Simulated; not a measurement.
# CrWN3: from a guess to a relaxed structure, part 2 of 3

Aim: relax a trial structure of CrWN3 and see where it ends.

DFT PBE, scalar-relativistic, plane waves, PAW.

## 3. Rough relaxation on the coarse mesh

Contents of input.yaml:

```yaml
crystal:
  lattice:
    - [3.95889952, 0.0, 0.0]
    - [0.0, 3.95889952, 0.0]
    - [0.0, 0.0, 3.95889952]
  atoms:
    - { symbol: Cr, position: [0.5, 0.5, 0.5], spin: 3.0 }
    - { symbol: W, position: [0.0, 0.0, 0.0] }
    - { symbol: "N", position: [0.5, 0.0, 0.5] }
    - { symbol: "N", position: [0.0, 0.5, 0.5] }
    - { symbol: "N", position: [0.5, 0.5, 0.0] }
basis:
  ecutwfc: 420
kpoints:
  mp_grid: { grid: [4, 4, 4] }
hamiltonian:
  xc: pbe
scf:
  occupations: { method: gaussian, width: 0.1 }
  lower_state_search: "off"
output:
  forces: true
  stress: true
  eigenvalues: true
  populations: true
magnetization:
  spin_polarized: true
relax:
  adjacent_minimum: "off"
  f_tol: 0.04
  max_steps: 70
  cell: { stress_tol: 0.4 }
```

Launch:

```bash
$ dft run input.yaml --threads 1 --pin off --max-ram 2560MiB --backend cpu --events-out ev --progress --plain --runs-dir out
```

Standard output:

```text
Warning: RAYON_NUM_THREADS=1 ignored (pool sized by the plan → 1); use --threads N
Engine: dft, x86_64-unknown-linux-gnu
Pseudopotentials: kind: paw
Pseudopotential: Cr, paw, valence charge 14, recommended cutoff 420 eV (normal), Cr.paw
Pseudopotential: W, paw, valence charge 14, recommended cutoff 420 eV (normal), W.paw
Pseudopotential: N, paw, valence charge 5, recommended cutoff 420 eV (normal), N.paw
Functional definition: PBE
  parameter kappa = 0.804
  parameter beta = 0.06672455060314922
  exchange = pbe_x(kappa = kappa, mu = beta*pi^2/3)
  correlation = pbe_c(beta = beta)
Crystal: 5 atoms, lattice volume = 62.047 Å³
Basis set: ecut = 420 eV, 1213 PW (Γ), exchange–correlation on 54×54×54 points (8 copies of the dense FFT grid, shifted against one another)
Bands: 28, of which v1, the nominal top of the filled ones, is band 22 counted from 1 (21 counted from 0)
Symmetry: 48 space group operations
Space group: Pm-3m (ITA 221), of the structure as read, at distance tolerance 4.0e-5 Å
Magnetic group: BNS 221.92 (UNI 1594), of the structure as read, at distance tolerance 4.0e-5 Å
k-points: 10 of 64
Non-local potential: Cr, projectors of the file, l = 0: 3, l = 1: 2, l = 2: 3, l = 3: 1
Non-local potential: W, projectors of the file, l = 0: 3, l = 1: 2, l = 2: 2, l = 3: 1
Non-local potential: N, projectors of the file, l = 0: 2, l = 1: 2, l = 2: 1
PAW form: soft (Blöchl's): semilocal exchange-correlation on the pseudo side does not see the compensation charge
PAW one-centre angular grid: Cr, 590 points (default); XC on 64 Gauss nodes
PAW one-centre angular grid: W, 590 points (default); XC on 64 Gauss nodes
PAW one-centre angular grid: N, 110 points (default); XC on 64 Gauss nodes
Initial density: superposition of atomic densities (chi_scale 0.1, normalization cell, long waves kept (reshape's long-wave potential 0.02 eV rms))
Starting moments: Σ|m| = 3 μB on 1 of 5 sites
Initial wavefunctions: pseudopotential atomic-orbital guess
Functional: x = pbe(κ = 0.804, μ = 0.2195149727645171), c = pbe(β = 0.06672455060314922)
SCF iter   1: F=—  HF=-14916.407448 eV  |F-HF|=—  |Δ(HF+E_count)|=         —  Δρ=1.03e-1 (↑1.03e-1 ↓1.03e-1)  dr2=6.27e1  dr2_m=1.59e-1  M=2.724 μB ∫|m|=2.865 μB  β_m=0.30  ethr=3.10e-3  ⟨swp⟩=4.3  Hψ=1899  notcnv=0
preconditioner: auto → Kerker (q_TF=auto, 2.567 Å⁻¹)  [metal: Δε(μ)=0.070 eV  Ē_g=8.361 eV  σ=0.100 eV  W_gap=0.37  n_scr=18 (ndim 8)  ℏωp=24.5 eV  f_vac=0.000  D(μ)=3.55/eV (n_scr^D=32)]
spin=Collinear: Kerker preconditioning applied to the charge; magnetization (m = ρ↑ − ρ↓) channel mixes plain (no charge-response kernel on spin).
SCF iter   2: F=—  HF=-14908.185586 eV  |F-HF|=—  |Δ(HF+E_count)|=    8.22e0  Δρ=4.55e-2 (↑4.51e-2 ↓4.55e-2)  dr2=7.52e0  dr2_m=3.03e-1  M=2.096 μB ∫|m|=2.406 μB  β_m=0.30  ethr=3.10e-3  ⟨swp⟩=3.2  Hψ=1204  notcnv=0  defer=27
preconditioner: auto → Resta (q_TF=auto, 2.567 Å⁻¹)  ε∞=13.1  [insulator: Δε(μ)=0.105 eV  Ē_g=7.031 eV  σ=0.100 eV  W_gap=0.52  n_scr=18 (ndim 8)  ℏωp=24.5 eV  f_vac=0.000  D(μ)=3.58/eV (n_scr^D=32)  ε∞_Penn≈13.1]
spin=Collinear: Resta preconditioning applied to the charge; magnetization (m = ρ↑ − ρ↓) channel mixes plain (no charge-response kernel on spin).
SCF iter   3: F=—  HF=-14907.780600 eV  |F-HF|=—  |Δ(HF+E_count)|=   4.05e-1  Δρ=6.13e-2 (↑6.13e-2 ↓3.93e-2)  dr2=4.04e0  dr2_m=5.56e-1  M=1.830 μB ∫|m|=2.539 μB  β_m=0.30  ethr=3.10e-3  ⟨swp⟩=5.4  Hψ=3808  notcnv=0  defer=2
automatic band count: the SCF goes on with 33 bands, as 28 were too few: the levels above may hold too much charge
SCF iter   4: F=—  HF=-14908.021668 eV  |F-HF|=—  |Δ(HF+E_count)|=   2.41e-1  Δρ=4.15e-2 (↑2.85e-2 ↓4.15e-2)  dr2=7.45e0  dr2_m=1.04e-1  M=2.356 μB ∫|m|=2.827 μB  β_m=0.30  ethr=3.10e-3  ⟨swp⟩=2.5  Hψ=1132  notcnv=0  defer=45
SCF iter   5: F=—  HF=-14909.362470 eV  |F-HF|=—  |Δ(HF+E_count)|=    1.34e0  Δρ=1.33e-1 (↑1.33e-1 ↓6.17e-2)  dr2=3.78e1  dr2_m=2.19e0  M=0.955 μB ∫|m|=1.782 μB  β_m=0.30  ethr=3.10e-3  ⟨swp⟩=3.0  Hψ=1133  notcnv=0  defer=46
SCF iter   6: F=—  HF=-14907.561091 eV  |F-HF|=—  |Δ(HF+E_count)|=    1.80e0  Δρ=4.15e-2 (↑4.15e-2 ↓2.03e-2)  dr2=8.65e-1  dr2_m=5.08e-1  M=1.862 μB ∫|m|=2.940 μB  β_m=0.30  ethr=3.10e-3  ⟨swp⟩=2.1  Hψ=998  notcnv=0  defer=45
SCF iter   7: F=—  HF=-14907.609536 eV  |F-HF|=—  |Δ(HF+E_count)|=   4.84e-2  Δρ=3.23e-2 (↑3.23e-2 ↓1.52e-2)  dr2=5.03e-1  dr2_m=3.05e-1  M=1.935 μB ∫|m|=3.079 μB  β_m=0.30  ethr=2.01e-3  ⟨swp⟩=1.1  Hψ=759  notcnv=0  defer=45
SCF iter   8: F=—  HF=-14907.659883 eV  |F-HF|=—  |Δ(HF+E_count)|=   5.03e-2  Δρ=2.07e-2 (↑5.17e-3 ↓2.07e-2)  dr2=5.62e-1  dr2_m=5.61e-2  M=2.171 μB ∫|m|=3.258 μB  β_m=0.30  ethr=1.17e-3  ⟨swp⟩=2.0  Hψ=803  notcnv=0  defer=45
Mixer restart at iter 8: flushing history
spin-set hold released at iteration 8 (the charge has settled, or the pull on large starting moments outlasts its swing): the magnetisation degrees of freedom join the quasi-Newton model from the next iteration; the mixer history was flushed
SCF iter   9: F=—  HF=-14907.709232 eV  |F-HF|=—  |Δ(HF+E_count)|=   4.93e-2  Δρ=3.84e-2 (↑3.84e-2 ↓6.94e-3)  dr2=1.05e0  dr2_m=2.84e-1  M=2.010 μB ∫|m|=3.267 μB  β_m=0.14  ethr=1.17e-3  ⟨swp⟩=2.0  Hψ=894  notcnv=0  defer=51  recentre
SCF iter  10: F=—  HF=-14907.662678 eV  |F-HF|=—  |Δ(HF+E_count)|=   4.66e-2  Δρ=1.69e-2 (↑6.48e-3 ↓1.69e-2)  dr2=1.50e-1  dr2_m=7.30e-2  M=2.182 μB ∫|m|=3.347 μB  β_m=0.03  ethr=1.17e-3  ⟨swp⟩=2.0  Hψ=870  notcnv=0  defer=52
SCF iter  11: F=—  HF=-14907.673561 eV  |F-HF|=—  |Δ(HF+E_count)|=   1.09e-2  Δρ=1.40e-2 (↑1.17e-2 ↓1.40e-2)  dr2=7.93e-3  dr2_m=9.40e-2  M=2.216 μB ∫|m|=3.440 μB  β_m=0.13  ethr=3.48e-4  ⟨swp⟩=1.1  Hψ=683  notcnv=0  defer=49
SCF iter  12: F=—  HF=-14907.756464 eV  |F-HF|=—  |Δ(HF+E_count)|=   8.29e-2  Δρ=1.30e-2 (↑1.30e-2 ↓1.15e-2)  dr2=5.34e-3  dr2_m=8.45e-2  M=2.496 μB ∫|m|=3.929 μB  β_m=0.64  ethr=1.84e-5  ⟨swp⟩=2.0  Hψ=1055  notcnv=0  defer=49
SCF iter  13: F=—  HF=-14907.895303 eV  |F-HF|=—  |Δ(HF+E_count)|=   1.39e-1  Δρ=1.52e-2 (↑1.52e-2 ↓8.33e-3)  dr2=9.76e-2  dr2_m=7.20e-2  M=2.765 μB ∫|m|=4.594 μB  β_m=0.34  ethr=1.24e-5  ⟨swp⟩=2.1  Hψ=1245  notcnv=0  defer=48
SCF iter  14: F=—  HF=-14907.993701 eV  |F-HF|=—  |Δ(HF+E_count)|=   9.84e-2  Δρ=7.44e-3 (↑7.44e-3 ↓4.06e-3)  dr2=4.15e-2  dr2_m=1.52e-2  M=2.916 μB ∫|m|=5.434 μB  β_m=0.89  ethr=1.24e-5  ⟨swp⟩=2.5  Hψ=1351  notcnv=0  defer=48
SCF iter  15: F=—  HF=-14908.005293 eV  |F-HF|=—  |Δ(HF+E_count)|=   1.16e-2  Δρ=4.33e-3 (↑2.03e-3 ↓4.33e-3)  dr2=8.30e-3  dr2_m=4.67e-3  M=2.892 μB ∫|m|=5.644 μB  β_m=0.95  ethr=1.24e-5  ⟨swp⟩=2.1  Hψ=982  notcnv=0  defer=47
SCF iter  16: F=—  HF=-14907.990893 eV  |F-HF|=—  |Δ(HF+E_count)|=   1.44e-2  Δρ=6.46e-3 (↑6.46e-3 ↓5.54e-3)  dr2=2.63e-2  dr2_m=1.47e-2  M=2.852 μB ∫|m|=5.572 μB  β_m=0.75  ethr=1.24e-5  ⟨swp⟩=2.0  Hψ=1095  notcnv=0  defer=47  recentre
SCF iter  17: F=—  HF=-14908.012341 eV  |F-HF|=—  |Δ(HF+E_count)|=   2.14e-2  Δρ=2.23e-3 (↑3.66e-4 ↓2.23e-3)  dr2=3.00e-3  dr2_m=8.20e-4  M=2.886 μB ∫|m|=5.884 μB  β_m=0.82  ethr=1.24e-5  ⟨swp⟩=2.2  Hψ=1159  notcnv=0  defer=47
SCF iter  18: F=—  HF=-14908.013404 eV  |F-HF|=—  |Δ(HF+E_count)|=   1.06e-3  Δρ=6.05e-4 (↑5.79e-4 ↓6.05e-4)  dr2=2.79e-4  dr2_m=1.55e-4  M=2.898 μB ∫|m|=6.010 μB  β_m=0.91  ethr=6.98e-6  ⟨swp⟩=1.9  Hψ=839  notcnv=0  defer=47
SCF iter  19: F=—  HF=-14908.013460 eV  |F-HF|=—  |Δ(HF+E_count)|=   5.59e-5  Δρ=2.87e-4 (↑2.87e-4 ↓2.78e-4)  dr2=4.16e-6  dr2_m=4.41e-5  M=2.904 μB ∫|m|=6.016 μB  β_m=0.95  ethr=6.50e-7  ⟨swp⟩=1.8  Hψ=716  notcnv=0  defer=46
SCF iter  20: F=—  HF=-14908.016111 eV  |F-HF|=—  |Δ(HF+E_count)|=   2.65e-3  Δρ=1.14e-4 (↑1.14e-4 ↓7.90e-5)  dr2=3.25e-6  dr2_m=4.43e-6  M=2.909 μB ∫|m|=6.036 μB  β_m=0.98  ethr=9.68e-9  ⟨swp⟩=2.5  Hψ=1105  notcnv=0  defer=48
SCF iter  21: F=—  HF=-14908.016115 eV  |F-HF|=—  |Δ(HF+E_count)|=   3.87e-6  Δρ=2.90e-5 (↑2.90e-5 ↓2.86e-5)  dr2=1.18e-7  dr2_m=4.41e-7  M=2.910 μB ∫|m|=6.043 μB  β_m=0.99  ethr=7.56e-9  ⟨swp⟩=2.2  Hψ=1052  notcnv=0  defer=48
SCF iter  22: F=—  HF=-14908.016116 eV  |F-HF|=—  |Δ(HF+E_count)|=   7.18e-7  Δρ=1.03e-5 (↑1.03e-5 ↓8.11e-6)  dr2=1.66e-7  dr2_m=2.24e-8  M=2.910 μB ∫|m|=6.040 μB  β_m=0.93  ethr=2.33e-10  ⟨swp⟩=9.4  Hψ=2781  notcnv=0
SCF iter  23: F=-14908.016116 eV  HF=-14908.016116 eV  |F-HF|=2.12e-8  |Δ(HF+E_count)|=   1.35e-8  Δρ=6.77e-6 (↑6.77e-6 ↓3.60e-6)  dr2=2.87e-8  dr2_m=1.15e-8  M=2.910 μB ∫|m|=6.040 μB  ethr=2.33e-10  ⟨swp⟩=2.0  Hψ=1832  notcnv=0
SCF 1 converged in 23 iterations: F = -14908.016116 eV  dr2 = 2.87e-8
relax step   1: F+E_penalty+E_count = -14908.01611590 eV  Δ(F+E_penalty+E_count) = +0.000e0 eV  max|allowed force component| = 2.030e-29 eV/Å  Δτ_max = 0.0000 Å  P = -30.282 GPa  Ω = 62.047 Å³  (23 SCF iters, dr2 threshold 1.00e-7 eV, accepted)
[... from here on, the SCF cycles and remarks between the steps are left out ...]
relax step   2: F+E_penalty+E_count = -14909.35780906 eV  Δ(F+E_penalty+E_count) = -1.342e0 eV  max|allowed force component| = 2.422e-29 eV/Å  Δτ_max = 0.0000 Å  P = -14.108 GPa  Ω = 53.408 Å³  energy of the carried Pulay correction = +2.792e-2 eV  (13 SCF iters, dr2 threshold 5.00e-7 eV, accepted)
relax step   3: F+E_penalty+E_count = -14909.55733390 eV  Δ(F+E_penalty+E_count) = -1.995e-1 eV  max|allowed force component| = 1.841e-29 eV/Å  Δτ_max = 0.0000 Å  P = +8.342 GPa  Ω = 47.645 Å³  energy of the carried Pulay correction = +4.901e-2 eV  (15 SCF iters, dr2 threshold 5.00e-7 eV, accepted)
relax step   4: F+E_penalty+E_count = -14909.58146673 eV  Δ(F+E_penalty+E_count) = -2.413e-2 eV  max|allowed force component| = 7.331e-29 eV/Å  Δτ_max = 0.0000 Å  P = -2.470 GPa  Ω = 49.635 Å³  energy of the carried Pulay correction = +4.148e-2 eV  (15 SCF iters, dr2 threshold 5.00e-7 eV, accepted)
relax step   5: F+E_penalty+E_count = -14909.58763191 eV  Δ(F+E_penalty+E_count) = -6.165e-3 eV  max|allowed force component| = 2.230e-29 eV/Å  Δτ_max = 0.0000 Å  P = -0.030 GPa  Ω = 49.096 Å³  energy of the carried Pulay correction = +4.349e-2 eV  (14 SCF iters, dr2 threshold 5.00e-7 eV, accepted)
relax step   6: F+E_penalty+E_count = -14909.57149519 eV  Δ(F+E_penalty+E_count) = +1.614e-2 eV  max|allowed force component| = 7.678e-30 eV/Å  Δτ_max = 0.0000 Å  P = -0.590 GPa  Ω = 49.096 Å³  stress off target by 5.90e-1 GPa  SCF on the basis re-selected at this cell (its energy is not comparable with the rows above)  (9 SCF iters)
relax step   7: F+E_penalty+E_count = -14909.57217337 eV  Δ(F+E_penalty+E_count) = -6.782e-4 eV  max|allowed force component| = 1.378e-29 eV/Å  Δτ_max = 0.0000 Å  P = -0.013 GPa  Ω = 48.976 Å³  energy of the carried Pulay correction = +4.483e-4 eV  (12 SCF iters, dr2 threshold 5.00e-7 eV, accepted)
relax step   8: F+E_penalty+E_count = -14909.57217338 eV  Δ(F+E_penalty+E_count) = -1.094e-8 eV  max|allowed force component| = 2.662e-30 eV/Å  Δτ_max = 0.0000 Å  P = -0.023 GPa  Ω = 48.976 Å³  stress off target by 2.34e-2 GPa  SCF on the basis re-selected at this cell (its energy is not comparable with the rows above)  (3 SCF iters)
basis re-selected at this cell: Δ(F+E_penalty+E_count) = -1.094e-8 eV, ΔP = -0.011 GPa vs the last step (what re-selecting the basis moved, of the pressure what is left beyond the Pulay correction that the steps carried, after the strain that the cell walked since its last selection, with what the two solves' SCF thresholds leave and, on support functions, any second-order correction that the steps lacked; it is no measure of the basis error at this ecutwfc). This SCF's stress stands 2.34e-2 GPa from its target on what of the cell is left free (relax.cell.stress_tol is 4.00e-1 GPa) and its largest allowed force component is 2.66e-30 eV/Å (relax.f_tol is 4.00e-2 eV/Å): within both
SCF converged after 3 iterations
Magnetization: 1.2062 μB (22.1031 up, 20.8969 down)
Absolute magnetization: 1.6975 μB (∫|ρ↑−ρ↓|, with the PAW one-centre terms)
Spin contamination: 0.0356 ħ² per cell (⟨S²⟩ above its minimum at these occupations)
Per-site moments (μB) at R_I (Å): [(0.5053799704951268, 0.7546073498072442), (0.6343331775681363, 1.067175948363823), (-0.06927747067497532, 0.7546073498072442), (-0.06927747067497565, 0.7546073498072443), (-0.0692774706749756, 0.7546073498072442)]
Free energy (F): -14909.572173 eV
Harris-Foulkes:  -14909.572173 eV  (|F-HF|=1.10e-9)
Internal energy: -14909.552265 eV  (E = F + TS)
E sigma→0 (E₀):  -14909.562219 eV
Entropy (-TS):   -0.019908 eV (-3.982 meV/atom)
Fermi energy:    16.292930 eV
--- Per-component energies (eV) ---
  E_band       = -268.508805
  E_kinetic    = 1175.677126
  E_local      = -2645.963628  (includes V_loc(G=0)·N_el)
  E_nonlocal   = 217.108823
  E_hartree    = 1021.005495
  E_xc         = -583.437664
  E_vxc        = -641.807805  (∫ρ·V_xc dr)
  E_paw        = -10135.182950  (= ΣΔE_a)
  E_vpaw       = -415.533814  (= ΣTr[D̂ρ^β])
  E_aug_tail   = 0.000494  (compensation charges beyond the density's cutoff)
  E_ewald      = -3958.759962
  E_smearing   = -0.019908  (= −TS)
  E_closure    = 0.000000  (closes the sum)
  Σ components = -14909.572173   (vs F -14909.572173, Δ=0.00e0)
--- Forces (eV/Å), atoms counted from 1 ---
  atom   1  Cr     0.00000000    -0.00000000     0.00000000
  atom   2  W     -0.00000000     0.00000000    -0.00000000
  atom   3  N      0.00000000    -0.00000000    -0.00000000
  atom   4  N     -0.00000000     0.00000000    -0.00000000
  atom   5  N      0.00000000     0.00000000     0.00000000
  max |Σ_I F_I| component: 2.24e-30 eV/Å
--- Stress (GPa, compression-positive) ---
       -0.023379       0.000000       0.000000
        0.000000      -0.023379      -0.000000
        0.000000      -0.000000      -0.023379
  P = ⅓ Tr σ = -0.0234 GPa (-0.234 kbar)
--- Band table (eV; the first three rows and the last of 20) ---
  k-point 0 ↑: bands = ["-59.3652", "-56.7871", "-28.1870", "-28.1870", "-28.1870", "-23.5252", "-23.5252", "-23.5252", "-1.0571", "2.0205", "2.0205", "11.0759", "11.0759", "11.0759", "13.9876", "13.9876", "13.9876", "14.4979", "14.4979", "14.5262", "14.5262", "14.5262", "16.0766", "16.0766", "16.0766", "16.4849", "16.4849", "16.4849", "18.0816", "18.3447", "18.3447", "31.6960", "31.6960"]
[... 3 lines left out ...]
--- Relaxed structure (6 steps of the walk, 6 accepted, 2 SCFs on fresh bases) ---
  F+E_penalty+E_count = -14909.57217338 eV   max|allowed force component| = 2.662e-30 eV/Å   (the final SCF, on the basis selected at the relaxed cell)
  cell:  # Å, volume = 48.9758 Å³
    - [3.65870230209573, -1.6851887013388324e-34, -2.5759313006179276e-33]
    - [-6.821001886371461e-34, 3.6587023020957297, -2.5679065925163143e-34]
    - [-2.0623499821146645e-33, -2.5679065925163143e-34, 3.6587023020957297]
  atoms:
    - { symbol: Cr, position: [0.5, 0.5, 0.5] }
    - { symbol: W, position: [-5.941657651005043e-36, 5.574263041021033e-37, -1.266877963975468e-36] }
    - { symbol: N, position: [0.5, 8.108018969575604e-37, 0.5] }
    - { symbol: N, position: [-1.3808969808114178e-36, 0.5, 0.5] }
    - { symbol: N, position: [0.5, 0.5, 7.601267783833805e-37] }
--- Löwdin populations: 5 sites ---
  site symbol       q [e]    m [muB]
     0     Cr     13.1968     0.6219
     1      W     12.8014     0.8684
     2      N      5.6172    -0.0965
     3      N      5.6172    -0.0965
     4      N      5.6172    -0.0965
  spilling = 0.003493 (of n_electrons = 43.000000)
```

Run time: 17 s. Hardware: 1 thread of Intel Xeon Gold 6455B (Sapphire Rapids), shared host; peak memory 0.39 GiB.

The steps of the relaxation:

| step | E - E(step 1) (eV/cell) | largest force component (eV/Å) | pressure (GPa) | volume (Å³) |
| --- | --- | --- | --- | --- |
| 1 | 0.0000 | 0.0000 | -30.28 | 62.05 |
| 2 | -1.3417 | 0.0000 | -14.11 | 53.41 |
| 3 | -1.5412 | 0.0000 | 8.34 | 47.64 |
| 4 | -1.5654 | 0.0000 | -2.47 | 49.63 |
| 5 | -1.5715 | 0.0000 | -0.03 | 49.10 |
| 6 | -1.5554 | 0.0000 | -0.59 | 49.10 |
| 7 | -1.5561 | 0.0000 | -0.01 | 48.98 |
| 8 | -1.5561 | 0.0000 | -0.02 | 48.98 |

Step 1 is the start. Steps 6, 8 each repeat the geometry before them on a plane-wave basis chosen anew, so the energy can jump there without any move.

|  | before | after | change |
| --- | --- | --- | --- |
| a (Å) | 3.959 | 3.659 | -7.6 % |
| b (Å) | 3.959 | 3.659 | -7.6 % |
| c (Å) | 3.959 | 3.659 | -7.6 % |
| volume (Å³/atom) | 12.41 | 9.80 | -21.1 % |
| shortest distance (Å) | 1.979 | 1.829 | -7.6 % |
| space group (0.01 Å) | Pm-3m | Pm-3m | same |

The run keeps the 48 symmetry operations of the start, so it could not have lowered the symmetry.

Site by site:

```
atom  moment in the atom's sphere (μB)  Löwdin electrons
 Cr1                              0.51             13.20
  W2                              0.63             12.80
  N3                             -0.07              5.62
  N4                             -0.07              5.62
  N5                             -0.07              5.62
```

The Löwdin counts miss 0.15 of the 43 electrons, which the atomic orbitals do not span, so they are no charges.

## 4. Coarse relaxation, continued

The end of the coarse run is made exact in the group found at a tolerance of 0.06 Å and reduced to its primitive cell.

Changes to input.yaml since step 3:

```diff
@@ -2,8 +2,8 @@
   lattice:
-    - [3.95889952, 0.0, 0.0]
-    - [0.0, 3.95889952, 0.0]
-    - [0.0, 0.0, 3.95889952]
+    - [3.6587023021, 0.0, 0.0]
+    - [0.0, 3.6587023021, 0.0]
+    - [0.0, 0.0, 3.6587023021]
   atoms:
-    - { symbol: Cr, position: [0.5, 0.5, 0.5], spin: 3.0 }
-    - { symbol: W, position: [0.0, 0.0, 0.0] }
+    - { symbol: Cr, position: [0.5, 0.5, 0.5], spin: 0.56 }
+    - { symbol: W, position: [0.0, 0.0, 0.0], spin: 0.7 }
     - { symbol: "N", position: [0.5, 0.0, 0.5] }
@@ -14,3 +14,3 @@
 kpoints:
-  mp_grid: { grid: [4, 4, 4] }
+  mp_grid: { grid: [6, 6, 6] }
 hamiltonian:
```

Launch:

```bash
$ dft run input.yaml --threads 1 --pin off --max-ram 2560MiB --backend cpu --events-out ev --progress --plain --runs-dir out
```

Standard output (excerpt; [...] marks lines left out):

```text
Warning: RAYON_NUM_THREADS=1 ignored (pool sized by the plan → 1); use --threads N
[...]
[... 5 set-up lines as earlier in the session ...]
[...]
Crystal: 5 atoms, lattice volume = 48.976 Å³
[...]
    - [0.0, 0.0, 3.6587023021]
  atoms:
    - { symbol: Cr, position: [0.5, 0.5, 0.5] }
    - { symbol: W, position: [0.0, 0.0, 0.0] }
    - { symbol: N, position: [0.5, 0.0, 0.5] }
    - { symbol: N, position: [0.0, 0.5, 0.5] }
    - { symbol: N, position: [0.5, 0.5, 0.0] }
--- Löwdin populations: 5 sites ---
  site symbol       q [e]    m [muB]
     0     Cr     13.2059     0.3686
     1      W     12.7845     0.8710
     2      N      5.6198    -0.0749
     3      N      5.6198    -0.0749
     4      N      5.6198    -0.0749
  spilling = 0.003497 (of n_electrons = 43.000000)
```

Run time: 6.5 s. Hardware: 1 thread of Intel Xeon Gold 6455B (Sapphire Rapids), shared host; peak memory 0.4 GiB.

The steps of the relaxation:

```
step  energy from step 1 (eV/cell)  largest force component (eV/Å)  pressure (GPa)  volume (Å³)
   1                        0.0000                          0.0000           -0.20        48.98
   2                        0.0000                          0.0000           -0.20        48.98
```

Step 1 is the start. Step 2 repeats the geometry before it on a plane-wave basis chosen anew for that cell, so its energy need not be comparable with the rows above.

|  | before | after | change |
| --- | --- | --- | --- |
| a (Å) | 3.659 | 3.659 | 0.0 % |
| b (Å) | 3.659 | 3.659 | 0.0 % |
| c (Å) | 3.659 | 3.659 | 0.0 % |
| volume (Å³/atom) | 9.80 | 9.80 | 0.0 % |
| shortest distance (Å) | 1.829 | 1.829 | 0.0 % |
| space group (0.01 Å) | Pm-3m | Pm-3m | same |

The run keeps the 48 symmetry operations of the start, so it could not have lowered the symmetry.

By site:

| atom | moment in the atom's sphere (μB) | Löwdin electrons |
| --- | --- | --- |
| Cr1 | 0.30 | 13.21 |
| W2 | 0.64 | 12.78 |
| N3 | -0.05 | 5.62 |
| N4 | -0.05 | 5.62 |
| N5 | -0.05 | 5.62 |

The Löwdin counts miss 0.15 of the 43 electrons, which the atomic orbitals do not span, so they are no charges.

(Continued in part 3 of 3.)
